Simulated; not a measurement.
# MgF2: energies, forces and stress near the listed structure, part 2 of 2

How do energy, forces, pressure and gap of MgF2 change under random distortions, further strains and shifts, swapped elements, distortions that keep the symmetry? Each case is one self-consistent run.

DFT PBE, scalar-relativistic, plane waves, PAW. Earlier steps stand in the parts before.

## (6) A distortion of lower symmetry

What differs from the listed cell: strain xx, yy, zz, yz, xz, xy = -0.9, -4.0, -3.7, +0.0, +0.0, -0.4 %; atoms moved by 0.10 Å root mean square, at most 0.13 Å.

Input file input.yaml:

```yaml
crystal:
  lattice:
    - [3.2164300702, -0.0140502221, 0.0]
    - [-0.0061285023, 1.3586592385, 3.3646856253]
    - [0.0061285023, -1.3586592385, 3.3646856253]
  atoms:
    - { symbol: Mg, position: [0.5, 0.0089846042, 0.0089846042] }
    - { symbol: F, position: [0.0, 0.581377686, 0.581377686] }
    - { symbol: F, position: [0.5, 0.2846372097, 0.2846372097] }
basis:
  ecutwfc: 420
kpoints:
  mp_grid: { grid: [8, 8, 8] }
hamiltonian:
  xc: pbe
scf:
  occupations: { method: gaussian, width: 0.02 }
output:
  forces: true
  stress: true
  eigenvalues: true
  populations: true
```

The run is started by

```
$ dft run input.yaml --threads 1 --pin off --max-ram 1331MiB --backend cpu --events-out ev --progress --plain --runs-dir out
```

Log, shortened:

```text
Warning: RAYON_NUM_THREADS=1 ignored (pool sized by the plan → 1); use --threads N
[...]
Pseudopotentials: kind: paw
Pseudopotential: Mg, paw, valence charge 10, recommended cutoff 420 eV (normal), Mg.paw
Pseudopotential: F, paw, valence charge 7, recommended cutoff 420 eV (normal), F.paw
Functional definition: PBE
[...]
Crystal: 3 atoms, lattice volume = 29.407 Å³
Basis set: ecut = 420 eV, 573 PW (Γ), exchange–correlation on 48×50×50 points (8 copies of the dense FFT grid, shifted against one another)
Bands: 16, of which v1, the nominal top of the filled ones, is band 12 counted from 1 (11 counted from 0)
Symmetry: 2 space group operations
Space group: C2 (ITA 5), of the structure as read, at distance tolerance 3.1e-5 Å
k-points: 150 of 512 (time reversal used)
[...]
SCF iter   1: F=—  HF=-3544.500183 eV  |F-HF|=—  |Δ(HF+E_count)|=         —  Δρ=1.76e-3  dr2=6.34e-4  ethr=1.77e-3  ⟨swp⟩=6.1  Hψ=12269  notcnv=0
[...]
SCF converged after 6 iterations
Free energy (F): -3544.501238 eV
[...]
E sigma→0 (E₀):  -3544.501238 eV
Fermi energy:    7.524452 eV
[...]
--- Forces (eV/Å), atoms counted from 1 ---
  atom   1  Mg     0.00000000     0.00000000    -0.76202925
  atom   2  F      0.00000000     0.00000000    -1.23534220
  atom   3  F      0.00000000     0.00000000     1.99740711
[...]
--- Stress (GPa, compression-positive) ---
        3.775786       0.261427       0.000000
        0.261428      15.493520       0.000000
        0.000000       0.000000      11.457414
  P = ⅓ Tr σ = 10.2422 GPa (102.422 kbar)
--- Band table (eV; the first three rows and the last of 150) ---
  k-point 0: bands = ["-67.6601", "-34.4187", "-34.4152", "-34.3681", "-17.1756", "-15.5966", "0.7882", "1.3014", "2.8961", "3.5189", "3.6164", "3.9461", "10.6134", "16.2362", "21.0026", "22.7644"]
[...]
--- Löwdin populations: 3 sites ---
  site symbol       q [e]
     0     Mg      8.3617
     1      F      7.7551
     2      F      7.7733
  spilling = 0.004581 (of n_electrons = 24.000000)
```

Wall time 7 s (1 thread of an Arm CPU, shared host); peak memory 0.33 GiB.

Per atom:

| atom | Löwdin electrons |
| --- | --- |
| Mg1 | 8.36 |
| F2 | 7.76 |
| F3 | 7.77 |

## (7) A distortion that keeps the symmetry

The change: strain xx, yy, zz, yz, xz, xy = +4.0, +1.6, +5.2, +0.0, +0.0, +0.0 %; atoms moved by 0.25 Å root mean square, at most 0.35 Å.

Input file input.yaml:

```yaml
crystal:
  lattice:
    - [3.3735459493, 0.0, 0.0]
    - [0.0, 1.4375230141, 3.6762163491]
    - [0.0, -1.4375230141, 3.6762163491]
  atoms:
    - { symbol: Mg, position: [0.5, -0.015961395, -0.015961395] }
    - { symbol: F, position: [0.0, 0.6126342113, 0.6126342113] }
    - { symbol: F, position: [0.5, 0.2783266838, 0.2783266838] }
basis:
  ecutwfc: 420
kpoints:
  mp_grid: { grid: [8, 8, 8] }
hamiltonian:
  xc: pbe
scf:
  occupations: { method: gaussian, width: 0.02 }
output:
  forces: true
  stress: true
  eigenvalues: true
```

The run is started by

```
$ dft run input.yaml --threads 1 --pin off --max-ram 1331MiB --backend cpu --events-out ev --progress --plain --runs-dir out
```

Log, shortened:

```text
Warning: RAYON_NUM_THREADS=1 ignored (pool sized by the plan → 1); use --threads N
[...]
[... 4 set-up lines as earlier in the session ...]
[...]
Crystal: 3 atoms, lattice volume = 35.656 Å³
Basis set: ecut = 420 eV, 719 PW (Γ), exchange–correlation on 48×54×54 points (8 copies of the dense FFT grid, shifted against one another)
Bands: 16, of which v1, the nominal top of the filled ones, is band 12 counted from 1 (11 counted from 0)
[... 1 set-up line as earlier in the session ...]
Space group: Amm2 (ITA 38), of the structure as read, at distance tolerance 3.3e-5 Å
k-points: 105 of 512 (time reversal used)
[...]
SCF iter   1: F=—  HF=-3543.812533 eV  |F-HF|=—  |Δ(HF+E_count)|=         —  Δρ=1.71e-3  dr2=3.84e-4  ethr=1.77e-3  ⟨swp⟩=6.0  Hψ=8563  notcnv=0
[...]
SCF iter   7: F=-3543.813587 eV  HF=-3543.813587 eV  |F-HF|=4.52e-10  |Δ(HF+E_count)|=   3.27e-8  Δρ=3.73e-6  dr2=2.22e-9  ethr=4.17e-10  ⟨swp⟩=2.8  Hψ=5877  notcnv=0
[...]
SCF converged after 7 iterations
Free energy (F): -3543.813587 eV
[...]
E sigma→0 (E₀):  -3543.813587 eV
Fermi energy:    4.736578 eV
[...]
--- Forces (eV/Å), atoms counted from 1 ---
  atom   1  Mg     0.00000000     0.00000000     0.65286539
  atom   2  F     -0.00000000     0.00000000    -2.70282162
  atom   3  F      0.00000000     0.00000000     2.05001684
[...]
--- Stress (GPa, compression-positive) ---
       -4.228544      -0.000000      -0.000000
       -0.000000       2.078726      -0.000000
       -0.000000      -0.000000     -24.921374
  P = ⅓ Tr σ = -9.0237 GPa (-90.237 kbar)
--- Band table (eV; the first three rows and the last of 105) ---
  k-point 0: bands = ["-70.5991", "-37.3849", "-37.3577", "-37.2859", "-18.1437", "-16.8457", "-0.2929", "0.3744", "1.2555", "1.6660", "2.3486", "2.4598", "6.8001", "13.5498", "17.7559", "17.7876"]
[...]
```

Run time: 5.1 s. Hardware: 1 thread of an Arm CPU, shared host; peak memory 0.33 GiB.

## (8) Substitution of an element, cell strained: Mg → Ca, first probe

What differs from the listed cell: Ca takes all sites of Mg, and lengths are scaled by 1.082 as a first guess of the size; strain xx, yy, zz, yz, xz, xy = +2.4, +2.4, +2.4, +0.0, +0.0, +0.0 %.

Input file input.yaml:

```yaml
crystal:
  lattice:
    - [3.5954902138, 0.0, 0.0]
    - [0.0, 1.5683004744, 3.8733658814]
    - [0.0, -1.5683004744, 3.8733658814]
  atoms:
    - { symbol: Ca, position: [0.5, 0.012882, 0.012882] }
    - { symbol: F, position: [0.0, 0.562239, 0.562239] }
    - { symbol: F, position: [0.5, 0.2998785, 0.2998785] }
basis:
  ecutwfc: 420
kpoints:
  mp_grid: { grid: [6, 6, 6] }
hamiltonian:
  xc: pbe
scf:
  occupations: { method: gaussian, width: 0.1 }
output:
  forces: true
  stress: true
  eigenvalues: true
```

The run is started by

```
$ dft run input.yaml --threads 1 --pin off --max-ram 1331MiB --backend cpu --events-out ev --progress --plain --runs-dir out
```

Log, shortened:

```text
Warning: RAYON_NUM_THREADS=1 ignored (pool sized by the plan → 1); use --threads N
[...]
[... 1 set-up line as earlier in the session ...]
Pseudopotential: Ca, paw, valence charge 10, recommended cutoff 420 eV (normal), Ca.paw
[... 2 set-up lines as earlier in the session ...]
[...]
Crystal: 3 atoms, lattice volume = 43.682 Å³
Basis set: ecut = 420 eV, 837 PW (Γ), exchange–correlation on 50×60×60 points (8 copies of the dense FFT grid, shifted against one another)
Bands: 16, of which v1, the nominal top of the filled ones, is band 12 counted from 1 (11 counted from 0)
[... 1 set-up line as earlier in the session ...]
Space group: Amm2 (ITA 38), of the structure as read, at distance tolerance 3.5e-5 Å
k-points: 52 of 216 (time reversal used)
[...]
SCF iter   1: F=—  HF=-3439.267624 eV  |F-HF|=—  |Δ(HF+E_count)|=         —  Δρ=1.77e-3  dr2=1.19e-3  ethr=1.77e-3  ⟨swp⟩=7.0  Hψ=5337  notcnv=0
[...]
SCF iter   8: F=-3439.268603 eV  HF=-3439.268603 eV  |F-HF|=4.37e-10  |Δ(HF+E_count)|=   2.33e-8  Δρ=1.27e-6  dr2=5.52e-10  ethr=4.17e-10  ⟨swp⟩=4.9  Hψ=3422  notcnv=0
[...]
SCF converged after 8 iterations
Free energy (F): -3439.268603 eV
[...]
E sigma→0 (E₀):  -3439.268603 eV
Fermi energy:    6.026089 eV
[...]
--- Forces (eV/Å), atoms counted from 1 ---
  atom   1  Ca     0.00000000     0.00000000    -0.05518938
  atom   2  F      0.00000000     0.00000000    -0.10713405
  atom   3  F      0.00000000     0.00000000     0.16230928
[...]
--- Stress (GPa, compression-positive) ---
       -1.034077       0.000000       0.000000
        0.000000       3.441691       0.000000
        0.000000       0.000000       0.466877
  P = ⅓ Tr σ = 0.9582 GPa (9.582 kbar)
--- Band table (eV; the first three rows and the last of 52) ---
  k-point 0: bands = ["-33.9325", "-17.2220", "-16.7845", "-14.9036", "-14.8594", "-14.7243", "0.8232", "1.1558", "1.5997", "1.9402", "2.3701", "2.4183", "9.2664", "9.7413", "11.9258", "11.9907"]
[...]
```

It took 3.3 s on 1 thread of an Arm CPU, shared host; peak memory 0.31 GiB.

## (9) One element swapped, cell strained: Mg → Ca

input.yaml: that of step 8 with these lines changed.

```diff
@@ -12,3 +12,3 @@
 kpoints:
-  mp_grid: { grid: [6, 6, 6] }
+  mp_grid: { grid: [6, 8, 8] }
 hamiltonian:
@@ -16,3 +16,3 @@
 scf:
-  occupations: { method: gaussian, width: 0.1 }
+  occupations: { method: gaussian, width: 0.02 }
 output:
@@ -21 +21,2 @@
   eigenvalues: true
+  populations: true
```

The run is started by

```
$ dft run input.yaml --threads 1 --pin off --max-ram 1331MiB --backend cpu --events-out ev --progress --plain --runs-dir out
```

Log, shortened:

```text
Warning: RAYON_NUM_THREADS=1 ignored (pool sized by the plan → 1); use --threads N
[...]
[... 4 set-up lines as earlier in the session ...]
[...]
Crystal: 3 atoms, lattice volume = 43.682 Å³
Basis set: ecut = 420 eV, 837 PW (Γ), exchange–correlation on 50×60×60 points (8 copies of the dense FFT grid, shifted against one another)
Bands: 16, of which v1, the nominal top of the filled ones, is band 12 counted from 1 (11 counted from 0)
[... 2 set-up lines as earlier in the session ...]
k-points: 84 of 384 (time reversal used)
[...]
SCF iter   1: F=—  HF=-3439.267686 eV  |F-HF|=—  |Δ(HF+E_count)|=         —  Δρ=1.71e-3  dr2=1.11e-3  ethr=1.77e-3  ⟨swp⟩=7.7  Hψ=8894  notcnv=0
[...]
SCF converged after 8 iterations
Free energy (F): -3439.268683 eV
[...]
E sigma→0 (E₀):  -3439.268683 eV
Fermi energy:    6.026091 eV
[...]
--- Forces (eV/Å), atoms counted from 1 ---
  atom   1  Ca     0.00000000     0.00000000    -0.05520318
  atom   2  F      0.00000000     0.00000000    -0.10713727
  atom   3  F      0.00000000     0.00000000     0.16232719
[...]
--- Stress (GPa, compression-positive) ---
       -1.033407       0.000000       0.000000
        0.000000       3.442238       0.000000
        0.000000       0.000000       0.468103
  P = ⅓ Tr σ = 0.9590 GPa (9.590 kbar)
--- Band table (eV; the first three rows and the last of 84) ---
  k-point 0: bands = ["-33.9325", "-17.2220", "-16.7845", "-14.9036", "-14.8594", "-14.7244", "0.8232", "1.1558", "1.5997", "1.9403", "2.3701", "2.4183", "9.2664", "9.7413", "11.9258", "11.9907"]
[...]
--- Löwdin populations: 3 sites ---
  site symbol       q [e]
     0     Ca      8.2441
     1      F      7.7647
     2      F      7.7704
  spilling = 0.009198 (of n_electrons = 24.000000)
```

Wall time 6.6 s (1 thread of an Arm CPU, shared host); peak memory 0.33 GiB.

By site:

| atom | Löwdin electrons |
| --- | --- |
| Ca1 | 8.24 |
| F2 | 7.76 |
| F3 | 7.77 |

The Löwdin counts miss 0.22 of the 24 electrons, which the atomic orbitals do not span, so they are no charges.

## (10) All points side by side

What follows sums up all 2 parts.

```
step                                         case  energy (meV/atom)  pressure (GPa)  largest force (eV/Å)  gap on the mesh (eV)
   3  one element swapped, cell strained: Mg → Zn                n/a            27.6                  0.71                  3.73
   4         a distortion that keeps the symmetry               +0.0             8.5                  1.75                  5.75
   5       random moves and strain, cell strained              -20.3            -3.1                  0.68                  5.16
   6               a distortion of lower symmetry              +32.4            10.2                  2.00                  6.18
   7         a distortion that keeps the symmetry             +261.6            -9.0                  2.70                  4.13
   9  one element swapped, cell strained: Mg → Ca                n/a             1.0                  0.16                  6.41
```

Energies are counted from step 4, with the smearing taken to zero. Other atoms or functionals have another zero of energy (n/a). 

**Reading.** Among the distorted cells of the listed formula and level the largest force, 2.70 eV/Å, acts on F2 in step 7. The pressure is 10.2 GPa in the smallest cell and -9.0 GPa in the largest; between them shape and moved atoms count too. Among the distorted cells of the listed formula and level the gap runs from 4.13 eV to 6.18 eV.

These are semilocal Kohn-Sham gaps, which aren't the measured quantity. Such gaps usually fall short of the measured ones.
